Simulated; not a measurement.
# CsEu3W: one candidate of a structure search, part 2 of 2

Where does this trial cell of CsEu3W go when cell and atoms are let free?

DFT PBE, scalar-relativistic, plane waves, PAW. The steps go on from the part before.

**4. Relaxation on the finer mesh**

The end of the coarse run is made exact in the group found at a tolerance of 0.06 Å and reduced to its primitive cell.

Contents of input.yaml:

```yaml
crystal:
  lattice:
    - [5.8396395358, 0.0, 0.0]
    - [0.0, 5.8396395358, 0.0]
    - [0.0, 0.0, 5.8396395358]
  atoms:
    - { symbol: Cs, position: [0.5, 0.5, 0.5] }
    - { symbol: Eu, position: [0.0, 0.5, 0.0], spin: 7.37 }
    - { symbol: Eu, position: [0.0, 0.0, 0.5], spin: 7.37 }
    - { symbol: Eu, position: [0.5, 0.0, 0.0], spin: 7.37 }
    - { symbol: W, position: [0.0, 0.0, 0.0], spin: -0.36 }
basis:
  ecutwfc: 420
kpoints:
  mp_grid: { grid: [6, 6, 6] }
hamiltonian:
  xc: pbe
scf:
  occupations: { method: gaussian, width: 0.1 }
output:
  forces: true
  stress: true
  eigenvalues: true
  populations: true
magnetization:
  spin_polarized: true
relax:
  adjacent_minimum: "off"
  f_tol: 0.01
  max_steps: 80
  cell: { stress_tol: 0.05 }
```

Command:

```
$ dft run input.yaml --threads 1 --pin off --max-ram 2048MiB --backend cpu --events-out ev --progress --plain --runs-dir out
```

What it wrote, shortened:

```text
Warning: where an SCF of this run starts from atoms to list the orders of its open shells, Eu (sites 1, 2, 3, from 0) starts with 6.32 μB on its 4f shell and 0.68 μB on its 5d shell, in the place of the 7.37 μB that the deck gives it: its open shells can hold no more by Hund's first rule. [...]
Warning: RAYON_NUM_THREADS=1 ignored (pool sized by the plan → 1); use --threads N
Eu: projections on atomic orbitals take those of the free atom [Kr 4d10] 4f7 5s2 5p6 5d0 6s2, of charge +0.00 (hamiltonian.pseudopotentials.projection_atoms); the dataset's partial waves leave at most 1.0e-3 of an orbital's norm unspanned inside its sphere
[...]
Pseudopotentials: kind: paw
Pseudopotential: Cs, paw, valence charge 9, recommended cutoff 420 eV (normal), Cs.paw
Pseudopotential: Eu, paw, valence charge 17, recommended cutoff 420 eV (normal), Eu.paw
Pseudopotential: W, paw, valence charge 14, recommended cutoff 420 eV (normal), W.paw
Functional definition: PBE
[...]
Crystal: 5 atoms, lattice volume = 199.140 Å³
[...]
  P = ⅓ Tr σ = 0.0251 GPa (0.251 kbar)
--- Band table (eV; the first three rows and the last of 40) ---
[...]
--- Relaxed structure (2 steps of the walk, 2 accepted, 1 SCFs on fresh bases) ---
  F+E_penalty+E_count = -42351.34253547 eV   max|allowed force component| = 9.440e-30 eV/Å   (the final SCF, on the basis selected at the relaxed cell)
  cell:  # Å, volume = 199.4593 Å³
    - [5.84276086623235, 1.554787194687612e-35, -4.012354050806741e-36]
    - [1.554787194687612e-35, 5.84276086623235, 0.0]
    - [-4.012354050806741e-36, 0.0, 5.84276086623235]
  atoms:
    - { symbol: Cs, position: [0.5, 0.5, 0.5] }
    - { symbol: Eu, position: [-3.0919020117492264e-36, 0.5, -8.932161367275544e-37] }
    - { symbol: Eu, position: [-1.030634003916409e-36, -4.259953882854489e-36, 0.5] }
    - { symbol: Eu, position: [0.5, 3.298028812532507e-36, 4.809625351609907e-37] }
    - { symbol: W, position: [7.557982695386998e-36, -8.24507203133127e-37, 8.24507203133127e-37] }
--- Löwdin populations: 5 sites ---
  site symbol       q [e]    m [muB]
     0     Cs      8.4274     0.1260
     1     Eu     17.1882     7.2529
     2     Eu     17.1882     7.2529
     3     Eu     17.1882     7.2529
     4      W     13.8085    -0.2931
  spilling = 0.002695 (of n_electrons = 74.000000)
```

It took 2.3 min on 1 thread of Arm Neoverse V1, shared host; peak memory 0.72 GiB.

The steps of the relaxation:

| step | E - E(step 1) (eV/cell) | largest force component (eV/Å) | pressure (GPa) | volume (Å³) |
| --- | --- | --- | --- | --- |
| 1 | 0.0000 | 0.0000 | 0.06 | 199.14 |
| 2 | 0.0000 | 0.0000 | 0.03 | 199.46 |
| 3 | -0.0001 | 0.0000 | 0.03 | 199.46 |

Step 1 is the start. Step 3 repeats the geometry before it on a plane-wave basis chosen anew for that cell, so its energy need not be comparable with the rows above.

|  | before | after | change |
| --- | --- | --- | --- |
| a (Å) | 5.840 | 5.843 | +0.1 % |
| b (Å) | 5.840 | 5.843 | +0.1 % |
| c (Å) | 5.840 | 5.843 | +0.1 % |
| volume (Å³/atom) | 39.83 | 39.89 | +0.2 % |
| shortest distance (Å) | 2.920 | 2.921 | +0.1 % |
| space group (0.01 Å) | Pm-3m | Pm-3m | same |

The run keeps the 48 symmetry operations of the start, so it could not have lowered the symmetry.

Per atom:

```tsv
atom	moment in the atom's sphere (μB)	Löwdin electrons
Cs1	0.15	8.43
Eu2	6.72	17.19
Eu3	6.72	17.19
Eu4	6.72	17.19
W5	-0.17	13.81
```

The Löwdin counts miss 0.20 of the 74 electrons, which the atomic orbitals do not span, so they are no charges.

**5. Changing settings: mixing.algorithm anderson, mixing.beta 0.7, mixing.ndim 8**

Contents of input.yaml:

```yaml
crystal:
  lattice:
    - [5.8427608662, 0.0, 0.0]
    - [0.0, 5.8427608662, 0.0]
    - [0.0, 0.0, 5.8427608662]
  atoms:
    - { symbol: Cs, position: [0.5, 0.5, 0.5] }
    - { symbol: Eu, position: [0.0, 0.5, 0.0], spin: 7.37 }
    - { symbol: Eu, position: [0.0, 0.0, 0.5], spin: 7.37 }
    - { symbol: Eu, position: [0.5, 0.0, 0.0], spin: 7.37 }
    - { symbol: W, position: [0.0, 0.0, 0.0], spin: -0.36 }
basis:
  ecutwfc: 420
kpoints:
  mp_grid: { grid: [6, 6, 6] }
hamiltonian:
  xc: pbe
scf:
  occupations: { method: gaussian, width: 0.1 }
  mixing: { algorithm: anderson, beta: 0.7, ndim: 8 }
output:
  forces: true
  eigenvalues: true
  stress: true
magnetization:
  spin_polarized: true
```

Command:

```
$ dft run input.yaml --threads 1 --pin off --max-ram 2048MiB --backend cpu --events-out ev --progress --plain --runs-dir out
```

What it wrote, shortened:

```text
Warning: where an SCF of this run starts from atoms to list the orders of its open shells, Eu (sites 1, 2, 3, from 0) starts with 6.32 μB on its 4f shell and 0.68 μB on its 5d shell, in the place of the 7.37 μB that the deck gives it: its open shells can hold no more by Hund's first rule. [...]
Warning: RAYON_NUM_THREADS=1 ignored (pool sized by the plan → 1); use --threads N
[...]
[... 5 set-up lines as earlier in the session ...]
[...]
Crystal: 5 atoms, lattice volume = 199.459 Å³
Basis set: ecut = 420 eV, 3887 PW (Γ), exchange–correlation on 80×80×80 points (8 copies of the dense FFT grid, shifted against one another)
Bands: 58, of which v1, the nominal top of the filled ones, is band 37 counted from 1 (36 counted from 0)
[... 1 set-up line as earlier in the session ...]
[...]
SCF converged after 24 iterations
Magnetization: 21.6858 μB (47.8429 up, 26.1571 down)
Absolute magnetization: 22.1742 μB (∫|ρ↑−ρ↓|, with the PAW one-centre terms)
Spin contamination: 0.2093 ħ² per cell (⟨S²⟩ above its minimum at these occupations)
Per-site moments (μB) at R_I (Å): [(0.15384979772019514, 1.7042255296033302), (6.724340085516638, 1.20506942865375), (6.724340085516639, 1.20506942865375), (6.724340085516641, 1.20506942865375), (-0.17473456348142488, 1.20506942865375)]
Free energy (F): -42351.342535 eV
[...]
E sigma→0 (E₀):  -42351.327599 eV
Entropy (-TS):   -0.029874 eV (-5.975 meV/atom)
Fermi energy:    8.878264 eV
[...]
--- Forces (eV/Å), atoms counted from 1 ---
  atom   1  Cs     0.00000000     0.00000000    -0.00000000
  atom   2  Eu     0.00000000    -0.00000000     0.00000000
  atom   3  Eu     0.00000000     0.00000000    -0.00000000
  atom   4  Eu     0.00000000    -0.00000000     0.00000000
  atom   5  W     -0.00000000     0.00000000    -0.00000000
[...]
--- Stress (GPa, compression-positive) ---
        0.024994       0.000000       0.000000
        0.000000       0.024994      -0.000000
        0.000000       0.000000       0.024994
  P = ⅓ Tr σ = 0.0250 GPa (0.250 kbar)
--- Band table (eV; the first three rows and the last of 40) ---
[...]
```

Wall time 75 s (1 thread of Arm Neoverse V1, shared host); peak memory 0.7 GiB.

```tsv
run	ending	energy change	pressure (GPa)	gap (eV)	abs. moment (μB)	force (eV/Å)	cycles	time
step 4	converged	0	0.0	0.00	22.17	0.00	-	2.3 min
variant	converged	0.0 meV/atom	0.0	0.00	22.17	0.00	24	75 s
```

With the changed mixing the energy agrees within 0.5 meV/atom.

**6. Summary of results**

What follows sums up all 2 parts. Changes of volume or cell count from the first structure of part 1.

| quantity | value |
| --- | --- |
| symmetry at the end (tolerance 0.05 Å) | space group Pm-3m (No. 221) |
| conventional cell | a = 5.843 Å, b = 5.843 Å, c = 5.843 Å, α = 90.00°, β = 90.00°, γ = 90.00° |
| volume | 39.89 Å³/atom |
| energy over the elements | +0.73 eV/atom |
| gap on the mesh | none (metal) |
| total moment | 21.69 μB/cell |

**Reading.** The space group Pm-3m (No. 221) is kept, and the volume per atom grows by 32.8 % from the first guess. The formation energy is positive, so the separate elements lie lower. No finished test with a distortion of lower symmetry is shown, so the end may be a saddle point. The runs treat Eu, W without spin-orbit coupling. The open f shell has no Hubbard U here, which places its levels poorly. Other magnetic orders were not searched.
